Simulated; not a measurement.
**AlGaH (doublet): B97M-V, PBE0 over a scan of the distance Al1–Ga2, 6-31G**

How well do these functionals follow the top wave-function level for AlGaH (doublet) over a scan of the distance Al1–Ga2?

The runs use an electronic-structure code, Gaussian basis; 6-31G, all electrons in the functionals.

Plan: B97M-V, PBE0, at 2.103 Å; 2.400 Å; 2.671 Å; 2.954 Å; 3.202 Å; 3.735 Å; 4.197 Å; 4.874 Å; 5.762 Å; 7.322 Å; 8.916 Å.

15 further runs of the same task are left out: 14 that didn't finish, 1 set aside as unsound or not needed.

## 1. What is computed

The geometry derives from a PBE0/def2-TZVP stationary point (not a proven minimum). One bond is set to the value named and the two fragments are kept rigid. No spin-orbit coupling is included. The filled d shell of Ga may be among the frozen orbitals whatever the setting's name suggests; the logs give the count.

3 atoms, charge 0, spin multiplicity 2.

Atoms are counted from 1 here; the program's logs count them from 0.

Bond lengths: Al1–Ga2 2.671 Å, Al1–H3 1.622 Å. Angles: Ga2–Al1–H3 180.0°.

As a file:

```xyz
3
AlGaH
Al    0.0000    0.0000    0.3496
Ga    0.0000    0.0000   -2.3209
H     0.0000    0.0000    1.9714
```

No dispersion term is added; B97M-V holds VV10 nonlocal correlation.

The geometry shown and the zero of energy belong to the point 2.671 Å. The yardstick, FCI, and other wave-function levels (R restricted, U unrestricted, valence and pair active spaces) come from earlier runs.

## 2. B97M-V, 2.103 Å

Contents of in.yaml:

```yaml
crystal:
  periodic: [false, false, false]
  atoms:
    - {symbol: Al, position_ang: [0.000000, 0.000000, 0.160400]}
    - {symbol: Ga, position_ang: [0.000000, 0.000000, -1.942600]}
    - {symbol: H, position_ang: [0.000000, 0.000000, 1.782200]}
basis:
  gaussian: {orbitals: 6-31G}
magnetization: {spin_polarized: true, initial_magnetization: 1}
hamiltonian: {xc: {name: B97M-V}}
```

Command:

```console
> dft run in.yaml --threads 1 --pin off --events-out ev --progress --plain --max-ram 2393MiB
```

Output, shortened:

```text
Functional definition: B97M-V
  name "B97M-V"
  cite "Mardirossian & Head-Gordon, J. Chem. Phys. 142, 074111 (2015) doi:10.1063/1.4907719"
  cite "Becke, J. Chem. Phys. 107, 8554 (1997) doi:10.1063/1.475007"
  cite "Vydrov & Van Voorhis, J. Chem. Phys. 133, 244103 (2010) doi:10.1063/1.3521275"
  # Of w^i u^j: cxij and so on, Table III.
[...]
  gx(w, u) = cx00 + cx01*u + cx02*u^2 + (cx10 + cx11*u)*w
  gss(w, u) = css00 + css02*u^2 + css10*w + (css32*w^3 + css42*w^4)*u^2
  gos(w, u) = cos00 + cos01*u + cos03*u^3 + cos10*w + cos32*w^3*u^2
[...]
      + integral(e_c_pw_mod_opposite_spin*gos(b97_w_opposite, b97_u_opposite)) + vv10(b, c)
420 factors; integrals over basis functions are off by at most 1.4e-4 eV
[...]
mean field -58965.95348665 eV, -2166.9588220757 hartree, gradient 1.4e-5 eV, S^2 1.293813; 22 other end points of the search recorded, 0 dependent functions left out
reference -58965.95353972 eV, -2166.9588240257 hartree; 23, 22 occupied and 21, 22 virtual orbitals, 420 factors
Total energy: -58965.95353972 eV, -2166.9588240257 hartree
```

It took 37 s on 1 thread of Arm Neoverse V2, shared host.

From the report: ⟨S²⟩ of the determinant 1.294 (pure doublet: 0.75). The determinant is far from a pure spin state, so its energy mixes those of several spin states (harmless only where they are near-degenerate, as at dissociation).

## 3. B97M-V, 2.400 Å

Contents of in.yaml:

```yaml
crystal:
  periodic: [false, false, false]
  atoms:
    - {symbol: Al, position_ang: [0.000000, 0.000000, 0.259400]}
    - {symbol: Ga, position_ang: [0.000000, 0.000000, -2.140600]}
    - {symbol: H, position_ang: [0.000000, 0.000000, 1.881200]}
basis:
  gaussian: {orbitals: 6-31G}
magnetization: {spin_polarized: true, initial_magnetization: 1}
hamiltonian: {xc: {name: B97M-V}}
```

Same command.

Output, shortened:

```text
Functional definition: B97M-V
  name "B97M-V"
  cite "Mardirossian & Head-Gordon, J. Chem. Phys. 142, 074111 (2015) doi:10.1063/1.4907719"
  cite "Becke, J. Chem. Phys. 107, 8554 (1997) doi:10.1063/1.475007"
  cite "Vydrov & Van Voorhis, J. Chem. Phys. 133, 244103 (2010) doi:10.1063/1.3521275"
  # Of w^i u^j: cxij and so on, Table III.
[...]
  gx(w, u) = cx00 + cx01*u + cx02*u^2 + (cx10 + cx11*u)*w
  gss(w, u) = css00 + css02*u^2 + css10*w + (css32*w^3 + css42*w^4)*u^2
  gos(w, u) = cos00 + cos01*u + cos03*u^3 + cos10*w + cos32*w^3*u^2
[...]
      + integral(e_c_pw_mod_opposite_spin*gos(b97_w_opposite, b97_u_opposite)) + vv10(b, c)
420 factors; integrals over basis functions are off by at most 1.5e-4 eV
[...]
mean field -58967.18489094 eV, -2167.0040753487 hartree, gradient 6.2e-6 eV, S^2 0.752800; 12 other end points of the search recorded, 0 dependent functions left out
reference -58967.18494555 eV, -2167.0040773555 hartree; 23, 22 occupied and 21, 22 virtual orbitals, 420 factors
Total energy: -58967.18494555 eV, -2167.0040773555 hartree
```

Run time: 31 s. Hardware: 1 thread of Arm Neoverse V2, shared host.

From the report: ⟨S²⟩ of the determinant 0.753 (pure doublet: 0.75).

## 4. B97M-V, 2.671 Å

Contents of in.yaml:

```yaml
crystal:
  periodic: [false, false, false]
  atoms:
    - {symbol: Al, position_ang: [0.000000, 0.000000, 0.349567]}
    - {symbol: Ga, position_ang: [0.000000, 0.000000, -2.320933]}
    - {symbol: H, position_ang: [0.000000, 0.000000, 1.971367]}
basis:
  gaussian: {orbitals: 6-31G}
magnetization: {spin_polarized: true, initial_magnetization: 1}
hamiltonian: {xc: {name: B97M-V}}
```

Launched as before.

Output, shortened:

```text
Functional definition: B97M-V
  name "B97M-V"
  cite "Mardirossian & Head-Gordon, J. Chem. Phys. 142, 074111 (2015) doi:10.1063/1.4907719"
  cite "Becke, J. Chem. Phys. 107, 8554 (1997) doi:10.1063/1.475007"
  cite "Vydrov & Van Voorhis, J. Chem. Phys. 133, 244103 (2010) doi:10.1063/1.3521275"
  # Of w^i u^j: cxij and so on, Table III.
[...]
  gx(w, u) = cx00 + cx01*u + cx02*u^2 + (cx10 + cx11*u)*w
  gss(w, u) = css00 + css02*u^2 + css10*w + (css32*w^3 + css42*w^4)*u^2
  gos(w, u) = cos00 + cos01*u + cos03*u^3 + cos10*w + cos32*w^3*u^2
[...]
      + integral(e_c_pw_mod_opposite_spin*gos(b97_w_opposite, b97_u_opposite)) + vv10(b, c)
420 factors; integrals over basis functions are off by at most 2.1e-4 eV
[...]
mean field -58967.49913877 eV, -2167.0156237434 hartree, gradient 3.2e-5 eV, S^2 0.752155; 3 other end points of the search recorded, 0 dependent functions left out
reference -58967.49919459 eV, -2167.0156257948 hartree; 23, 22 occupied and 21, 22 virtual orbitals, 420 factors
Total energy: -58967.49919459 eV, -2167.0156257948 hartree
```

Wall time 7.5 s (1 thread of Arm Neoverse V2, shared host).

From the report: ⟨S²⟩ of the determinant 0.752 (pure doublet: 0.75).

## 5. B97M-V, 2.954 Å

Contents of in.yaml:

```yaml
crystal:
  periodic: [false, false, false]
  atoms:
    - {symbol: Al, position_ang: [0.000000, 0.000000, 0.444067]}
    - {symbol: Ga, position_ang: [0.000000, 0.000000, -2.509933]}
    - {symbol: H, position_ang: [0.000000, 0.000000, 2.065867]}
basis:
  gaussian: {orbitals: 6-31G}
magnetization: {spin_polarized: true, initial_magnetization: 1}
hamiltonian: {xc: {name: B97M-V}}
```

The command is unchanged.

Output, shortened:

```text
Functional definition: B97M-V
  name "B97M-V"
  cite "Mardirossian & Head-Gordon, J. Chem. Phys. 142, 074111 (2015) doi:10.1063/1.4907719"
  cite "Becke, J. Chem. Phys. 107, 8554 (1997) doi:10.1063/1.475007"
  cite "Vydrov & Van Voorhis, J. Chem. Phys. 133, 244103 (2010) doi:10.1063/1.3521275"
  # Of w^i u^j: cxij and so on, Table III.
[...]
  gx(w, u) = cx00 + cx01*u + cx02*u^2 + (cx10 + cx11*u)*w
  gss(w, u) = css00 + css02*u^2 + css10*w + (css32*w^3 + css42*w^4)*u^2
  gos(w, u) = cos00 + cos01*u + cos03*u^3 + cos10*w + cos32*w^3*u^2
[...]
      + integral(e_c_pw_mod_opposite_spin*gos(b97_w_opposite, b97_u_opposite)) + vv10(b, c)
420 factors; integrals over basis functions are off by at most 3.2e-4 eV
[...]
mean field -58967.44107223 eV, -2167.0134898372 hartree, gradient 8.0e-5 eV, S^2 0.751430; 6 other end points of the search recorded, 0 dependent functions left out
reference -58967.44112931 eV, -2167.0134919350 hartree; 23, 22 occupied and 21, 22 virtual orbitals, 420 factors
Total energy: -58967.44112931 eV, -2167.0134919350 hartree
```

Run time: 11 s. Hardware: 1 thread of Arm Neoverse V2, shared host.

From the report: ⟨S²⟩ of the determinant 0.751 (pure doublet: 0.75).

From 2.671 Å: +1.3 kcal/mol.

## 6. B97M-V, 3.202 Å

Contents of in.yaml:

```yaml
crystal:
  periodic: [false, false, false]
  atoms:
    - {symbol: Al, position_ang: [0.000000, 0.000000, 0.526733]}
    - {symbol: Ga, position_ang: [0.000000, 0.000000, -2.675267]}
    - {symbol: H, position_ang: [0.000000, 0.000000, 2.148533]}
basis:
  gaussian: {orbitals: 6-31G}
magnetization: {spin_polarized: true, initial_magnetization: 1}
hamiltonian: {xc: {name: B97M-V}}
```

Launched as before.

Output, shortened:

```text
Functional definition: B97M-V
  name "B97M-V"
  cite "Mardirossian & Head-Gordon, J. Chem. Phys. 142, 074111 (2015) doi:10.1063/1.4907719"
  cite "Becke, J. Chem. Phys. 107, 8554 (1997) doi:10.1063/1.475007"
  cite "Vydrov & Van Voorhis, J. Chem. Phys. 133, 244103 (2010) doi:10.1063/1.3521275"
  # Of w^i u^j: cxij and so on, Table III.
[...]
  gx(w, u) = cx00 + cx01*u + cx02*u^2 + (cx10 + cx11*u)*w
  gss(w, u) = css00 + css02*u^2 + css10*w + (css32*w^3 + css42*w^4)*u^2
  gos(w, u) = cos00 + cos01*u + cos03*u^3 + cos10*w + cos32*w^3*u^2
[...]
      + integral(e_c_pw_mod_opposite_spin*gos(b97_w_opposite, b97_u_opposite)) + vv10(b, c)
420 factors; integrals over basis functions are off by at most 3.8e-4 eV
[...]
mean field -58967.26732965 eV, -2167.0071049151 hartree, gradient 2.3e-6 eV, S^2 0.750894; 1 other end points of the search recorded, 0 dependent functions left out
reference -58967.26738777 eV, -2167.0071070512 hartree; 23, 22 occupied and 21, 22 virtual orbitals, 420 factors
Total energy: -58967.26738777 eV, -2167.0071070512 hartree
```

It took 7.5 s on 1 thread of Arm Neoverse V2, shared host.

From the report: ⟨S²⟩ of the determinant 0.751 (pure doublet: 0.75).

From 2.671 Å: +5.3 kcal/mol.

## 7. B97M-V, 3.735 Å

Contents of in.yaml:

```yaml
crystal:
  periodic: [false, false, false]
  atoms:
    - {symbol: Al, position_ang: [0.000000, 0.000000, 0.704400]}
    - {symbol: Ga, position_ang: [0.000000, 0.000000, -3.030600]}
    - {symbol: H, position_ang: [0.000000, 0.000000, 2.326200]}
basis:
  gaussian: {orbitals: 6-31G}
magnetization: {spin_polarized: true, initial_magnetization: 1}
hamiltonian: {xc: {name: B97M-V}}
```

The command is unchanged.

Output, shortened:

```text
Functional definition: B97M-V
  name "B97M-V"
  cite "Mardirossian & Head-Gordon, J. Chem. Phys. 142, 074111 (2015) doi:10.1063/1.4907719"
  cite "Becke, J. Chem. Phys. 107, 8554 (1997) doi:10.1063/1.475007"
  cite "Vydrov & Van Voorhis, J. Chem. Phys. 133, 244103 (2010) doi:10.1063/1.3521275"
  # Of w^i u^j: cxij and so on, Table III.
[...]
  gx(w, u) = cx00 + cx01*u + cx02*u^2 + (cx10 + cx11*u)*w
  gss(w, u) = css00 + css02*u^2 + css10*w + (css32*w^3 + css42*w^4)*u^2
  gos(w, u) = cos00 + cos01*u + cos03*u^3 + cos10*w + cos32*w^3*u^2
[...]
      + integral(e_c_pw_mod_opposite_spin*gos(b97_w_opposite, b97_u_opposite)) + vv10(b, c)
420 factors; integrals over basis functions are off by at most 4.4e-4 eV
[...]
mean field -58966.87619495 eV, -2166.9927309802 hartree, gradient 1.4e-5 eV, S^2 0.750372; 13 other end points of the search recorded, 0 dependent functions left out
reference -58966.87625530 eV, -2166.9927331979 hartree; 23, 22 occupied and 21, 22 virtual orbitals, 420 factors
Total energy: -58966.87625530 eV, -2166.9927331979 hartree
```

It took 19 s on 1 thread of Arm Neoverse V2, shared host.

From the report: ⟨S²⟩ of the determinant 0.750 (pure doublet: 0.75).

From 2.671 Å: +14.4 kcal/mol.

## 8. B97M-V, 4.197 Å

Contents of in.yaml:

```yaml
crystal:
  periodic: [false, false, false]
  atoms:
    - {symbol: Al, position_ang: [0.000000, 0.000000, 0.858400]}
    - {symbol: Ga, position_ang: [0.000000, 0.000000, -3.338600]}
    - {symbol: H, position_ang: [0.000000, 0.000000, 2.480200]}
basis:
  gaussian: {orbitals: 6-31G}
magnetization: {spin_polarized: true, initial_magnetization: 1}
hamiltonian: {xc: {name: B97M-V}}
```

Launched as before.

Output, shortened:

```text
Functional definition: B97M-V
  name "B97M-V"
  cite "Mardirossian & Head-Gordon, J. Chem. Phys. 142, 074111 (2015) doi:10.1063/1.4907719"
  cite "Becke, J. Chem. Phys. 107, 8554 (1997) doi:10.1063/1.475007"
  cite "Vydrov & Van Voorhis, J. Chem. Phys. 133, 244103 (2010) doi:10.1063/1.3521275"
  # Of w^i u^j: cxij and so on, Table III.
[...]
  gx(w, u) = cx00 + cx01*u + cx02*u^2 + (cx10 + cx11*u)*w
  gss(w, u) = css00 + css02*u^2 + css10*w + (css32*w^3 + css42*w^4)*u^2
  gos(w, u) = cos00 + cos01*u + cos03*u^3 + cos10*w + cos32*w^3*u^2
[...]
      + integral(e_c_pw_mod_opposite_spin*gos(b97_w_opposite, b97_u_opposite)) + vv10(b, c)
420 factors; integrals over basis functions are off by at most 4.6e-4 eV
[...]
mean field -58966.65825388 eV, -2166.9847217934 hartree, gradient 1.8e-5 eV, S^2 0.750242; 12 other end points of the search recorded, 0 dependent functions left out
reference -58966.65831597 eV, -2166.9847240752 hartree; 23, 22 occupied and 21, 22 virtual orbitals, 420 factors
Total energy: -58966.65831597 eV, -2166.9847240752 hartree
```

Run time: 20 s. Hardware: 1 thread of Arm Neoverse V2, shared host.

From the report: ⟨S²⟩ of the determinant 0.750 (pure doublet: 0.75).

From 2.671 Å: +19.4 kcal/mol.

## 9. B97M-V, 4.874 Å

Contents of in.yaml:

```yaml
crystal:
  periodic: [false, false, false]
  atoms:
    - {symbol: Al, position_ang: [0.000000, 0.000000, 1.084067]}
    - {symbol: Ga, position_ang: [0.000000, 0.000000, -3.789933]}
    - {symbol: H, position_ang: [0.000000, 0.000000, 2.705867]}
basis:
  gaussian: {orbitals: 6-31G}
magnetization: {spin_polarized: true, initial_magnetization: 1}
hamiltonian: {xc: {name: B97M-V}}
```

Launched as before.

Output, shortened:

```text
Functional definition: B97M-V
  name "B97M-V"
  cite "Mardirossian & Head-Gordon, J. Chem. Phys. 142, 074111 (2015) doi:10.1063/1.4907719"
  cite "Becke, J. Chem. Phys. 107, 8554 (1997) doi:10.1063/1.475007"
  cite "Vydrov & Van Voorhis, J. Chem. Phys. 133, 244103 (2010) doi:10.1063/1.3521275"
  # Of w^i u^j: cxij and so on, Table III.
[...]
  gx(w, u) = cx00 + cx01*u + cx02*u^2 + (cx10 + cx11*u)*w
  gss(w, u) = css00 + css02*u^2 + css10*w + (css32*w^3 + css42*w^4)*u^2
  gos(w, u) = cos00 + cos01*u + cos03*u^3 + cos10*w + cos32*w^3*u^2
[...]
      + integral(e_c_pw_mod_opposite_spin*gos(b97_w_opposite, b97_u_opposite)) + vv10(b, c)
422 factors; integrals over basis functions are off by at most 3.8e-4 eV
[...]
mean field -58966.48802555 eV, -2166.9784660179 hartree, gradient 2.3e-6 eV, S^2 0.750210; 10 other end points of the search recorded, 0 dependent functions left out
reference -58966.48808921 eV, -2166.9784683571 hartree; 23, 22 occupied and 21, 22 virtual orbitals, 422 factors
Total energy: -58966.48808921 eV, -2166.9784683571 hartree
```

Run time: 21 s. Hardware: 1 thread of Arm Neoverse V2, shared host.

From the report: ⟨S²⟩ of the determinant 0.750 (pure doublet: 0.75).

From 2.671 Å: +23.3 kcal/mol.

## 10. B97M-V, 5.762 Å

Contents of in.yaml:

```yaml
crystal:
  periodic: [false, false, false]
  atoms:
    - {symbol: Al, position_ang: [0.000000, 0.000000, 1.380067]}
    - {symbol: Ga, position_ang: [0.000000, 0.000000, -4.381933]}
    - {symbol: H, position_ang: [0.000000, 0.000000, 3.001867]}
basis:
  gaussian: {orbitals: 6-31G}
magnetization: {spin_polarized: true, initial_magnetization: 1}
hamiltonian: {xc: {name: B97M-V}}
```

Launched as before.

Output, shortened:

```text
Functional definition: B97M-V
  name "B97M-V"
  cite "Mardirossian & Head-Gordon, J. Chem. Phys. 142, 074111 (2015) doi:10.1063/1.4907719"
  cite "Becke, J. Chem. Phys. 107, 8554 (1997) doi:10.1063/1.475007"
  cite "Vydrov & Van Voorhis, J. Chem. Phys. 133, 244103 (2010) doi:10.1063/1.3521275"
  # Of w^i u^j: cxij and so on, Table III.
[...]
  gx(w, u) = cx00 + cx01*u + cx02*u^2 + (cx10 + cx11*u)*w
  gss(w, u) = css00 + css02*u^2 + css10*w + (css32*w^3 + css42*w^4)*u^2
  gos(w, u) = cos00 + cos01*u + cos03*u^3 + cos10*w + cos32*w^3*u^2
[...]
      + integral(e_c_pw_mod_opposite_spin*gos(b97_w_opposite, b97_u_opposite)) + vv10(b, c)
422 factors; integrals over basis functions are off by at most 4.2e-4 eV
[...]
mean field -58966.39967445 eV, -2166.9752191747 hartree, gradient 7.6e-7 eV, S^2 0.750138; 9 other end points of the search recorded, 0 dependent functions left out
reference -58966.39973976 eV, -2166.9752215750 hartree; 23, 22 occupied and 21, 22 virtual orbitals, 422 factors
Total energy: -58966.39973976 eV, -2166.9752215750 hartree
```

Run time: 24 s. Hardware: 1 thread of Arm Neoverse V2, shared host.

From the report: ⟨S²⟩ of the determinant 0.750 (pure doublet: 0.75).

From 2.671 Å: +25.4 kcal/mol.

## 11. B97M-V, 7.322 Å

Contents of in.yaml:

```yaml
crystal:
  periodic: [false, false, false]
  atoms:
    - {symbol: Al, position_ang: [0.000000, 0.000000, -1.900067]}
    - {symbol: Ga, position_ang: [0.000000, 0.000000, 5.421933]}
    - {symbol: H, position_ang: [0.000000, 0.000000, -3.521867]}
basis:
  gaussian: {orbitals: 6-31G}
magnetization: {spin_polarized: true, initial_magnetization: 1}
hamiltonian: {xc: {name: B97M-V}}
```

Same command.

Output, shortened:

```text
Functional definition: B97M-V
  name "B97M-V"
  cite "Mardirossian & Head-Gordon, J. Chem. Phys. 142, 074111 (2015) doi:10.1063/1.4907719"
  cite "Becke, J. Chem. Phys. 107, 8554 (1997) doi:10.1063/1.475007"
  cite "Vydrov & Van Voorhis, J. Chem. Phys. 133, 244103 (2010) doi:10.1063/1.3521275"
  # Of w^i u^j: cxij and so on, Table III.
[...]
  gx(w, u) = cx00 + cx01*u + cx02*u^2 + (cx10 + cx11*u)*w
  gss(w, u) = css00 + css02*u^2 + css10*w + (css32*w^3 + css42*w^4)*u^2
  gos(w, u) = cos00 + cos01*u + cos03*u^3 + cos10*w + cos32*w^3*u^2
[...]
      + integral(e_c_pw_mod_opposite_spin*gos(b97_w_opposite, b97_u_opposite)) + vv10(b, c)
423 factors; integrals over basis functions are off by at most 3.8e-4 eV
[...]
mean field -58966.36711968 eV, -2166.9740228090 hartree, gradient 9.3e-7 eV, S^2 0.750110; 9 other end points of the search recorded, 0 dependent functions left out
reference -58966.36718940 eV, -2166.9740253712 hartree; 23, 22 occupied and 21, 22 virtual orbitals, 423 factors
Total energy: -58966.36718940 eV, -2166.9740253712 hartree
```

Wall time 30 s (1 thread of Arm Neoverse V2, shared host).

From the report: ⟨S²⟩ of the determinant 0.750 (pure doublet: 0.75).

From 2.671 Å: +26.1 kcal/mol.

## 12. B97M-V, 8.916 Å

Contents of in.yaml:

```yaml
crystal:
  periodic: [false, false, false]
  atoms:
    - {symbol: Al, position_ang: [0.000000, 0.000000, 2.431400]}
    - {symbol: Ga, position_ang: [0.000000, 0.000000, -6.484600]}
    - {symbol: H, position_ang: [0.000000, 0.000000, 4.053200]}
basis:
  gaussian: {orbitals: 6-31G}
magnetization: {spin_polarized: true, initial_magnetization: 1}
hamiltonian: {xc: {name: B97M-V}}
```

Launched as before.

Output, shortened:

```text
Functional definition: B97M-V
  name "B97M-V"
  cite "Mardirossian & Head-Gordon, J. Chem. Phys. 142, 074111 (2015) doi:10.1063/1.4907719"
  cite "Becke, J. Chem. Phys. 107, 8554 (1997) doi:10.1063/1.475007"
  cite "Vydrov & Van Voorhis, J. Chem. Phys. 133, 244103 (2010) doi:10.1063/1.3521275"
  # Of w^i u^j: cxij and so on, Table III.
[...]
  gx(w, u) = cx00 + cx01*u + cx02*u^2 + (cx10 + cx11*u)*w
  gss(w, u) = css00 + css02*u^2 + css10*w + (css32*w^3 + css42*w^4)*u^2
  gos(w, u) = cos00 + cos01*u + cos03*u^3 + cos10*w + cos32*w^3*u^2
[...]
      + integral(e_c_pw_mod_opposite_spin*gos(b97_w_opposite, b97_u_opposite)) + vv10(b, c)
423 factors; integrals over basis functions are off by at most 1.6e-4 eV
[...]
mean field -58966.36135873 eV, -2166.9738110981 hartree, gradient 3.7e-7 eV, S^2 0.750109; 9 other end points of the search recorded, 0 dependent functions left out
reference -58966.36143328 eV, -2166.9738138376 hartree; 23, 22 occupied and 21, 22 virtual orbitals, 423 factors
Total energy: -58966.36143328 eV, -2166.9738138376 hartree
```

Wall time 26 s (1 thread of Arm Neoverse V2, shared host).

From the report: ⟨S²⟩ of the determinant 0.750 (pure doublet: 0.75).

From 2.671 Å: +26.2 kcal/mol.

## 13. PBE0, 2.103 Å

Contents of in.yaml:

```yaml
crystal:
  periodic: [false, false, false]
  atoms:
    - {symbol: Al, position_ang: [0.000000, 0.000000, 0.160400]}
    - {symbol: Ga, position_ang: [0.000000, 0.000000, -1.942600]}
    - {symbol: H, position_ang: [0.000000, 0.000000, 1.782200]}
basis:
  gaussian: {orbitals: 6-31G}
magnetization: {spin_polarized: true, initial_magnetization: 1}
hamiltonian: {xc: {name: PBE0}}
output: {forces: true, orbitals: {seedname: orbitals}}
```

Same command.

Output, shortened:

```text
Functional definition: PBE0
  name "PBE0"
  cite "Adamo & Barone, J. Chem. Phys. 110, 6158 (1999) doi:10.1063/1.478522"
  cite "Perdew, Burke & Ernzerhof, Phys. Rev. Lett. 77, 3865 (1996) doi:10.1103/PhysRevLett.77.3865"
  parent pbe
[...]
420 factors; integrals over basis functions are off by at most 1.4e-4 eV
[...]
mean field -58967.82535996 eV, -2167.0276121510 hartree, gradient 2.6e-5 eV, S^2 1.443206; 17 other end points of the search recorded, 0 dependent functions left out
[...]
reference -58967.82538756 eV, -2167.0276131654 hartree; 23, 22 occupied and 21, 22 virtual orbitals, 420 factors
WARN: the results are in doubt because the forces break the atoms' symmetry
Total energy: -58967.82538756 eV, -2167.0276131654 hartree
Atom 0 at     0.000000     0.000000     0.160400 Å, force     0.045201     0.000000     5.678901 eV/Å
Atom 1 at     0.000000     0.000000    -1.942600 Å, force    -0.019681    -0.000000    -5.690490 eV/Å
Atom 2 at     0.000000     0.000000     1.782200 Å, force    -0.025520     0.000000     0.011589 eV/Å
Dipole moment:    -0.005023    -0.000000     0.104958 e Å
In doubt: the forces break the atoms' symmetry
```

Wall time 9.5 s (1 thread of Arm Neoverse V2, shared host).

From the report: ⟨S²⟩ of the determinant 1.443 (pure doublet: 0.75). The determinant is far from a pure spin state, so its energy mixes those of several spin states (harmless only where they are near-degenerate, as at dissociation). The program marks this result as in doubt; its last lines say why.

[end of part 1 of 2]
